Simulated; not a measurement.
# HfTaCN: where the electrons are

Aim: see in HfTaCN how the density differs from that of free atoms, which states sit where, how compression changes the bonding charge and how the density follows a moved atom. The geometry is as listed and is not relaxed.

Program: an electronic-structure code. Level of theory: DFT PBEsol, scalar-relativistic, plane waves, PAW. These are calculated values, not measurements.

## Step 1: The system as given

It takes space group R3m (No. 160, trigonal). The conventional cell has a = 3.194 Å, b = 3.194 Å, c = 15.716 Å, α = 90.00°, β = 90.00°, γ = 120.00°. Around Hf (site symmetry 3m) lie 3 C at 2.26 Å and 3 N at 2.30 Å. Ta (site symmetry 3m) is surrounded by 3 C at 2.21 Å and 3 N at 2.28 Å. Around C (site symmetry 3m) lie 3 Ta at 2.21 Å and 3 Hf at 2.26 Å. N (site symmetry 3m) is surrounded by 3 Ta at 2.28 Å and 3 Hf at 2.30 Å.

As a file:

```
Hf Ta C N
1.0
    -1.59696    2.76601    0.00000
    -3.19391    0.00000    0.00000
    -1.59696    0.92200    5.23866
Hf Ta C N
1 1 1 1
Direct
  0.74708 0.74708 0.75877
  0.25366 0.25366 0.23902
  0.99753 0.99753 0.00742
  0.50174 0.50174 0.49479
```

The structure comes from the Materials Project (structure only).

## Step 2: Ground state at the listed geometry

Input file input.yaml:

```yaml
crystal:
  lattice:
    - [-1.5969572348, 2.7660110682, 0.0]
    - [-3.1939144696, 0.0, 0.0]
    - [-1.5969572348, 0.9220036894, 5.2386643376]
  atoms:
    - { symbol: Hf, position: [0.747077, 0.747077, 0.758769] }
    - { symbol: Ta, position: [0.253661, 0.253661, 0.239017] }
    - { symbol: C, position: [0.997526, 0.997526, 0.007422] }
    - { symbol: "N", position: [0.501736, 0.501736, 0.494792] }
basis:
  ecutwfc: 420
  fft_grid_basis: typed
kpoints:
  mp_grid: { grid: [12, 12, 10] }
hamiltonian:
  xc: pbesol
  pseudopotentials: { kind: paw }
scf:
  occupations: { method: gaussian, width: 0.05 }
output:
  forces: true
  stress: true
  eigenvalues: true
  bader: true
  write_density: true
  volumetric_format: npy
  elf: true
```

Run with:

```bash
$ dft run input.yaml --threads 1 --pin off --max-ram 2560MiB --backend cpu --events-out ev --progress --plain --runs-dir out
```

What it wrote, shortened:

```text
Warning: crystal.symmetry: narrowed to the stabiliser of the k-point mesh — unitary ops 6 → 2; excluded 4 operations that carry a point of the 12×12×10 mesh (shift [0, 0, 0]) off the mesh (the run samples exactly the mesh kpoints.mp_grid names, as under crystal.symmetry.detect: false, and [...]
Warning: RAYON_NUM_THREADS=1 ignored (pool sized by the plan → 1); use --threads N
[...]
Pseudopotentials: kind: paw
Pseudopotential: Hf, paw, valence charge 26, recommended cutoff 420 eV (normal), Hf.paw
Pseudopotential: Ta, paw, valence charge 13, recommended cutoff 420 eV (normal), Ta.paw
Pseudopotential: C, paw, valence charge 4, recommended cutoff 420 eV (normal), C.paw
Pseudopotential: N, paw, valence charge 5, recommended cutoff 420 eV (normal), N.paw
Functional definition: PBEsol
[...]
Crystal: 4 atoms, lattice volume = 46.280 Å³
Basis set: ecut = 420 eV, 923 PW (Γ), exchange–correlation on 48×48×80 points (8 copies of the dense FFT grid, shifted against one another)
Bands: 29, of which v1, the nominal top of the filled ones, is band 24 counted from 1 (23 counted from 0)
Symmetry: 2 space group operations
k-points: 398 of 1440 (time reversal used)
[...]
SCF iter   1: F=—  HF=-26034.551176 eV  |F-HF|=—  |Δ(HF+E_count)|=         —  Δρ=1.27e-2  dr2=1.07e-1  ethr=1.77e-3  ⟨swp⟩=5.7  Hψ=49516  notcnv=0
[...]
SCF iter   8: F=-26034.527944 eV  HF=-26034.527944 eV  |F-HF|=8.92e-9  |Δ(HF+E_count)|=   9.72e-9  Δρ=6.43e-6  dr2=1.82e-8  ethr=2.08e-10  ⟨swp⟩=8.5  Hψ=50158  notcnv=0
[...]
SCF converged after 8 iterations
Free energy (F): -26034.527944 eV
[...]
E sigma→0 (E₀):  -26034.527237 eV
Entropy (-TS):   -0.001413 eV (-0.353 meV/atom)
Fermi energy:    21.072156 eV
[...]
--- Forces (eV/Å), atoms counted from 1 ---
  atom   1  Hf    -0.00669662     0.00386629    -0.11393949
  atom   2  Ta     0.00124755    -0.00072028     0.17519664
  atom   3  C      0.00810023    -0.00467667     0.05521836
  atom   4  N     -0.00265086     0.00153048    -0.11636760
[...]
--- Stress (GPa, compression-positive) ---
       -8.053915      -0.059963      -0.098508
       -0.059963      -8.123154       0.056873
       -0.098508       0.056873      -8.147017
  P = ⅓ Tr σ = -8.1080 GPa (-81.080 kbar)
--- Band table (eV; the first three rows and the last of 398) ---
[...]
--- Bader charges: 4 sites ---
  site symbol  charge [e]  shift [e]
     0     Hf      1.9247     0.0015
     1     Ta      1.8650     0.0030
     2      C     -2.0029     0.0006
     3      N     -1.7868     0.0010
  estimated error of the sums over rays = 9.1e-4 e
```

Wall time 2.7 min (1 thread of Arm Neoverse N1, shared host); peak memory 0.65 GiB.

## Step 3: Density, ELF and deformation density

Axes a, b and c in the maps are those of this run's conventional cell (a, b, c = 3.194, 3.194, 15.716 Å).

Density in a lattice plane of the grid's cell (edges 3.19 and 15.72 Å, at 0.333 of the third edge), which holds Hf and Ta and C and N.

Values in e/Å³, 12 rows by 6 columns:
```
 0.47  1.07  0.47  0.20  0.20  0.20
 0.35  0.17  0.35  1.97  3.54  1.96
 0.43  0.88  0.43  0.23  0.22  0.23
 0.42  0.57  0.42  0.26  0.24  0.26
 0.47  0.19  0.47 10.10 33.77 10.05
 0.36  0.55  0.36  0.18  0.15  0.18
 0.43  0.84  0.43  0.26  0.26  0.26
 0.42  0.25  0.42  1.32  1.72  1.32
 0.48  1.10  0.48  0.23  0.23  0.23
 0.35  0.52  0.35  0.20  0.18  0.20
 0.43  0.23  0.43  3.91  3.30  3.90
 0.42  0.55  0.42  0.29  0.27  0.29
```
Columns run along the first of these edges and rows up along the second, over one cell in 6 and 12 even steps from the bottom left corner. Atoms in the plane (fractional): Hf at (0.67, 0.59), Ta at (0.67, 0.08), C at (0.67, 0.34), N at (0.67, 0.83).

ELF in the same plane.

Ten even steps from ' ' (0.07) to '@' (0.81):
```
............
  ::  ::**::
==  ==@@==@@
::  ::@@%%@@
..--....::..
------::..::
++%%++  ::  
..::..@@@@@@
  --  ##@@##
**%%**      
............
..--..++##++
**::**@@..@@
::  ::@@%%@@
..--..::++::
..::........
++##++  ..  
  ::  @@==@@
..**..######
##%%##::..::
```
Columns run along the first of these edges and rows up along the second, over one cell in 6 and 20 even steps from the bottom left corner. Atoms in the plane (fractional): Hf at (0.67, 0.59), Ta at (0.67, 0.08), C at (0.67, 0.34), N at (0.67, 0.83).

Both are smooth fields of the valence electrons: close to the nuclei they are not physical.

Outside the cores ELF peaks at 0.83 in the shell around N, 0.6 Å from N; 0.81 in the shell around C, 0.8 Å from C; 0.80 beside C, off the lines to its neighbours, 0.8 Å from C.

The reference for the deformation density is the superposition of neutral spherical atoms (taken from a run stopped after its first cycle, not shown).

Deformation density: the crystal less neutral atoms. These are valence pseudo-densities (PAW): inside the atomic spheres they are not the true ones.

Deformation density in a lattice plane of the grid's cell (edges 3.19 and 5.55 Å, at 0.254 of the third edge), which holds Ta.

Ten even steps from '0' (-100.90 × 10⁻³ e/Å³) to '9' (107.55 × 10⁻³ e/Å³):
```
98765445678999
98765444567899
87654333445778
66543333334556
44443333333444
33334445544333
33334567776543
33345689998654
33345689999764
33234689999875
32123578888875
21111246777764
12443223456542
14767520234421
04612630134431
01455530135542
31035300256765
75200001478888
87531123689989
98754335689988
```
Columns run along the first of these edges and rows up along the second, over one cell in 14 and 20 even steps from the bottom left corner. Atoms in the plane (fractional): Ta at (0.25, 0.24).

> What does the deformation density say about the bonding?

C–Ta (2.21 Å): Δρ is +0.04 e/Å³ at the midpoint.
C–Hf (2.26 Å): Δρ is +0.03 e/Å³ at the midpoint, with little build-up between the atoms.
N–Ta (2.28 Å): Δρ is +0.006 e/Å³ at the midpoint, with little build-up between the atoms.
Outside the cores the largest gain is 0.13 e/Å³, at the edge of the N core regions, and the largest loss 0.09 e/Å³, at the edge of the Ta core regions.
The rearranged charge, half the integral of |Δρ|, is about 0.26 e an atom.
Bader charges: Hf +1.93, Ta +1.86, C −2.00 and N −1.79 e.

## Step 4: Densities by energy window

The windows are set from the levels of the base run, in eV from its Fermi level.

Changes to input.yaml since step 2:

```diff
@@ -20,9 +20,28 @@
   occupations: { method: gaussian, width: 0.05 }
+  n_extra_bands: 6
 output:
   forces: true
-  stress: true
+  stress: false
   eigenvalues: true
-  bader: true
-  write_density: true
+  bader: false
+  write_density: false
   volumetric_format: npy
-  elf: true
+  band_densities:
+    - { e_range: [-0.25, 0.25] }
+    - { e_range: [-1.2, 0.0] }
+    - { e_range: [0.0, 1.2] }
+    - { e_range: [-8.53, -5.68] }
+    - { e_range: [-5.68, -2.84] }
+    - { e_range: [-12.78, -10.82] }
+    - { e_range: [-16.52, -15.24] }
+  dos:
+    e_range: [-30, 8]
+    de: 0.02
+    method: { smearing: { sigma: 0.03, scheme: gaussian } }
+    projected: { site_lists: { C: [C], Hf: [Hf], "N": ["N"], Ta: [Ta] } }
+checkpoint:
+  read: start.run
+  write: ck
+  compress: false
+  write_wavefunctions: false
+  write_every: 100000
```

Run with:

```bash
$ dft run input.yaml --threads 1 --pin off --max-ram 2560MiB --backend cpu --events-out ev --progress --plain --runs-dir out
```

What it wrote, shortened:

```text
Warning: crystal.symmetry: narrowed to the stabiliser of the k-point mesh — unitary ops 6 → 2; excluded 4 operations that carry a point of the 12×12×10 mesh (shift [0, 0, 0]) off the mesh (the run samples exactly the mesh kpoints.mp_grid names, as under crystal.symmetry.detect: false, and [...]
Warning: RAYON_NUM_THREADS=1 ignored (pool sized by the plan → 1); use --threads N
scf.n_extra_bands = 6 over 24 filled bands (N_el = 48.0): the run solves 30 bands
[...]
[... 6 set-up lines as earlier in the session ...]
[...]
Crystal: 4 atoms, lattice volume = 46.280 Å³
[...]
Free energy (F): -26034.527944 eV
[...]
E sigma→0 (E₀):  -26034.527237 eV
Entropy (-TS):   -0.001413 eV (-0.353 meV/atom)
Fermi energy:    21.072162 eV
[...]
--- Forces (eV/Å), atoms counted from 1 ---
  atom   1  Hf    -0.00669696     0.00386649    -0.11395434
  atom   2  Ta     0.00124782    -0.00072043     0.17520408
  atom   3  C      0.00810018    -0.00467664     0.05520799
  atom   4  N     -0.00265089     0.00153049    -0.11636927
[...]
--- Band table (eV; the first three rows and the last of 398) ---
[...]
--- Band densities, each state counted as filled ---
  window                                       electrons  max residual (eV)  cut levels
  e_range: [-0.25, 0.25]                        0.616667             4.6e-4           0
  e_range: [-1.2, 0]                            1.300000             4.1e-6           0
  e_range: [0, 1.2]                             1.620833             4.6e-4           0
  e_range: [-8.53, -5.68]                       3.558333             2.3e-6           0
  e_range: [-5.68, -2.84]                       8.138889             2.3e-6           0
  e_range: [-12.78, -10.82]                    16.000000             2.3e-6           0
  e_range: [-16.52, -15.24]                     2.000000             2.3e-6           0
```

It took 79 s on 1 thread of Arm Neoverse N1, shared host; peak memory 0.65 GiB.

| window (eV from the Fermi level) | what it holds | electrons a cell | main Löwdin character |
| --- | --- | --- | --- |
| −16.5 to −15.2 eV | a separate group of bands (semicore or deep states) | 2.00 | N 2s (65 %), Hf 5d (10 %) and Ta 5d (10 %) |
| −12.8 to −10.8 eV | a separate group of bands | 16.00 | Hf 4f (85 %) |
| −8.5 to −5.7 eV | the lower third of the occupied valence band | 3.56 | N 2p (40 %), Ta 5d (20 %) and C 2p (15 %) |
| −5.7 to −2.8 eV | the middle third of the occupied valence band | 8.14 | C 2p (30 %), N 2p (30 %) and Ta 5d (20 %) |
| −1.2 to 0.0 eV | the filled states just under the Fermi level | 1.30 | Ta 5d (45 %), Hf 5d (25 %) and N 2p (15 %) |
| −0.25 to +0.25 eV | the states at the Fermi level | 0.62 | Ta 5d (50 %), Hf 5d (25 %) and N 2p (10 %) |
| 0.0 to +1.2 eV | the empty states just over the Fermi level | 1.62 | Ta 5d (50 %), Hf 5d (25 %) and N 2p (10 %) |

Density of the states at the Fermi level, scaled to one electron a cell, in a lattice plane of the grid's cell (edges 3.19 and 5.55 Å, at 0.254 of the third edge), which holds Ta.

Ten even steps from '0' (6.50 × 10⁻³ per Å³) to '9' (85.39 × 10⁻³ per Å³):
```
11111111111111
11000000000111
11000000000111
11100000001111
11100000000111
10000000000000
00000000000000
00000001110000
00000001221000
01100001221000
12332100111000
25774210000001
25897421000001
55555564210113
78644687421124
67544567421113
34568754321111
12369963211001
11235543211111
11112222111111
```
Columns run along the first of these edges and rows up along the second, over one cell in 14 and 20 even steps from the bottom left corner. Atoms in the plane (fractional): Ta at (0.25, 0.24).

Löwdin projections on the PAW files' atomic orbitals give Ta 5d (50 %), Hf 5d (25 %) and N 2p (10 %). In space (atomic cells sized by Bader volumes) the density divides as Ta about 40 %, C about 20 %, N about 20 % and Hf about 20 %. 

## Step 5: The cell at 90 % of its volume

Fractional coordinates and the k mesh are kept.

Changes to input.yaml since step 2:

```diff
@@ -2,5 +2,5 @@
   lattice:
-    - [-1.5969572348, 2.7660110682, 0.0]
-    - [-3.1939144696, 0.0, 0.0]
-    - [-1.5969572348, 0.9220036894, 5.2386643376]
+    - [-1.5418452579, 2.670554324, 0.0]
+    - [-3.0836905157, 0.0, 0.0]
+    - [-1.5418452579, 0.8901847747, 5.0578748075]
   atoms:
```

Run with:

```bash
$ dft run input.yaml --threads 1 --pin off --max-ram 2560MiB --backend cpu --events-out ev --progress --plain --runs-dir out
```

What it wrote, shortened:

```text
Warning: crystal.symmetry: narrowed to the stabiliser of the k-point mesh — unitary ops 6 → 2; excluded 4 operations that carry a point of the 12×12×10 mesh (shift [0, 0, 0]) off the mesh (the run samples exactly the mesh kpoints.mp_grid names, as under crystal.symmetry.detect: false, and [...]
Warning: RAYON_NUM_THREADS=1 ignored (pool sized by the plan → 1); use --threads N
[...]
[... 6 set-up lines as earlier in the session ...]
[...]
Crystal: 4 atoms, lattice volume = 41.652 Å³
Basis set: ecut = 420 eV, 821 PW (Γ), exchange–correlation on 48×48×72 points (8 copies of the dense FFT grid, shifted against one another)
[...]
SCF iter   8: F=-26034.289077 eV  HF=-26034.289077 eV  |F-HF|=6.94e-9  |Δ(HF+E_count)|=   8.70e-8  Δρ=5.52e-6  dr2=1.18e-8  ethr=2.08e-10  ⟨swp⟩=8.4  Hψ=49665  notcnv=0
[...]
SCF converged after 8 iterations
Free energy (F): -26034.289077 eV
[...]
E sigma→0 (E₀):  -26034.288440 eV
Entropy (-TS):   -0.001275 eV (-0.319 meV/atom)
Fermi energy:    23.547103 eV
[...]
--- Forces (eV/Å), atoms counted from 1 ---
  atom   1  Hf    -0.00765394     0.00441900    -0.56051322
  atom   2  Ta     0.00024848    -0.00014346     0.78932443
  atom   3  C      0.00961435    -0.00555085    -0.10215738
  atom   4  N     -0.00220847     0.00127506    -0.12653513
[...]
--- Stress (GPa, compression-positive) ---
       27.858120      -0.072849      -0.102902
       -0.072849      27.774001       0.059410
       -0.102902       0.059410      27.908231
  P = ⅓ Tr σ = 27.8468 GPa (278.468 kbar)
--- Band table (eV; the first three rows and the last of 398) ---
[...]
--- Bader charges: 4 sites ---
  site symbol  charge [e]  shift [e]
     0     Hf      1.8713     0.0034
     1     Ta      1.8710     0.0010
     2      C     -1.9711     0.0018
     3      N     -1.7712     0.0006
  estimated error of the sums over rays = 8.4e-4 e
```

It took 2.7 min on 1 thread of Arm Neoverse N1, shared host; peak memory 0.62 GiB.

Deformation density at this volume.

Deformation density in a lattice plane of the grid's cell (edges 3.08 and 5.36 Å, at 0.254 of the third edge), which holds Ta.

Values in 10⁻³ e/Å³, 12 rows by 6 columns:
```
  96.99   52.49   -6.52   -6.20   53.38   97.50
  62.58   22.16  -25.64  -37.29   -4.94   47.54
  -3.61  -15.07  -29.48  -32.67  -29.63  -14.93
 -38.23  -31.60    1.81   39.95   22.03  -20.71
 -32.90  -31.57   28.85  102.33  100.91   25.92
 -25.65  -48.12   22   98.06  106.67   66.76
 -48.78  -79.52  -43.01   52.47   78.91   50.85
 -72.36   40.46   -8.51  -58.58    9.24  -17.37
 -89.94   24.71   33.07  -95.56  -30.12  -31.70
 -55.44  -41.60   47.27 -109.22    9.37   35.19
  70.44  -56.03  -98.57  -56.40   74.09   93.15
 104.15   47.81  -28.05    1.90   89.20  102.42
```
Columns run along the first of these edges and rows up along the second, over one cell in 6 and 12 even steps from the bottom left corner. Atoms in the plane (fractional): Ta at (0.25, 0.24).

- C–Ta (2.13 Å): Δρ is +0.03 e/Å³ at the midpoint, with little build-up between the atoms.
- C–Hf (2.18 Å): Δρ is +0.03 e/Å³ at the midpoint, so little bond charge builds up halfway.
- N–Ta (2.20 Å): Δρ is about zero at the midpoint: little charge gathers at the midpoint.
- The rearranged charge, half the integral of |Δρ|, is about 0.26 e an atom.
- Bader charges: Hf +1.87, Ta +1.87, C −1.97 and N −1.77 e.

## Step 6: Moving C3 by 0.10 Å

The shift is (0.037, -0.043, -0.082) Å; all periodic copies of the atom move with it.

Changes to input.yaml since step 2:

```diff
@@ -8,3 +8,3 @@
     - { symbol: Ta, position: [0.253661, 0.253661, 0.239017] }
-    - { symbol: C, position: [0.997526, 0.997526, 0.007422] }
+    - { symbol: C, position: [0.9872381147, 0.9988501899, -0.0082808913] }
     - { symbol: "N", position: [0.501736, 0.501736, 0.494792] }
@@ -27,2 +27 @@
   volumetric_format: npy
-  elf: true
```

Run with:

```bash
$ dft run input.yaml --threads 1 --pin off --max-ram 2560MiB --backend cpu --events-out ev --progress --plain --runs-dir out
```

What it wrote, shortened:

```text
Warning: RAYON_NUM_THREADS=1 ignored (pool sized by the plan → 1); use --threads N
[...]
[... 6 set-up lines as earlier in the session ...]
[...]
Crystal: 4 atoms, lattice volume = 46.280 Å³
Basis set: ecut = 420 eV, 923 PW (Γ), exchange–correlation on 48×48×80 points (8 copies of the dense FFT grid, shifted against one another)
Bands: 29, of which v1, the nominal top of the filled ones, is band 24 counted from 1 (23 counted from 0)
Symmetry: 1 space group operations
Space group: P1 (ITA 1), of the structure as read, at distance tolerance 3.6e-5 Å
[...]
SCF converged after 8 iterations
Free energy (F): -26034.440632 eV
[...]
E sigma→0 (E₀):  -26034.440002 eV
Entropy (-TS):   -0.001261 eV (-0.315 meV/atom)
Fermi energy:    21.033374 eV
[...]
--- Forces (eV/Å), atoms counted from 1 ---
  atom   1  Hf     0.35216209    -0.37844878    -0.74184828
  atom   2  Ta     0.22837270    -0.28130879    -0.30275001
  atom   3  C     -0.64338765     0.73208494     1.41673613
  atom   4  N      0.06285506    -0.07233004    -0.37208885
[...]
--- Stress (GPa, compression-positive) ---
       -7.448890      -0.455721      -0.655678
       -0.455721      -8.221494       0.493684
       -0.655678       0.493684      -7.659742
  P = ⅓ Tr σ = -7.7767 GPa (-77.767 kbar)
--- Band table (eV; the first three rows and the last of 724) ---
[...]
--- Bader charges: 4 sites ---
  site symbol  charge [e]  shift [e]
     0     Hf      1.9479     0.0020
     1     Ta      1.8286     0.0037
     2      C     -1.9946     0.0006
     3      N     -1.7818     0.0011
  estimated error of the sums over rays = 9.5e-4 e
```

Wall time 3.7 min (1 thread of Arm Neoverse N1, shared host); peak memory 0.93 GiB.

Change of the density less the rigid motion of the neutral atom's own density.

About 0.10 e is rearranged in the cell. 

The force on it changes by 1.68 eV/Å along the move, against it: a stiffness of about 17 eV/Å² for this sublattice shift.

## Step 7: Outcome

| quantity | value |
| --- | --- |
| gap on the mesh | none (metal) |
| pressure | -8.1 GPa |
| Bader charges | Hf +1.93, Ta +1.86, C -2.00, N -1.79 e |
| the states at the Fermi level | Ta 5d (50 %), Hf 5d (25 %) and N 2p (10 %) |
| at 90 % volume | 27.8 GPa, gap none (metal), Bader Hf +1.87, Ta +1.87, C -1.97, N -1.77 e |
| stiffness against the shift of C3 | 16.8 eV/Å² |

In words: C–Ta goes from 2.21 to 2.13 Å with the volume, and the deformation density at its midpoint from +0.04 to +0.03 e/Å³. The runs treat Hf, Ta without spin-orbit coupling.
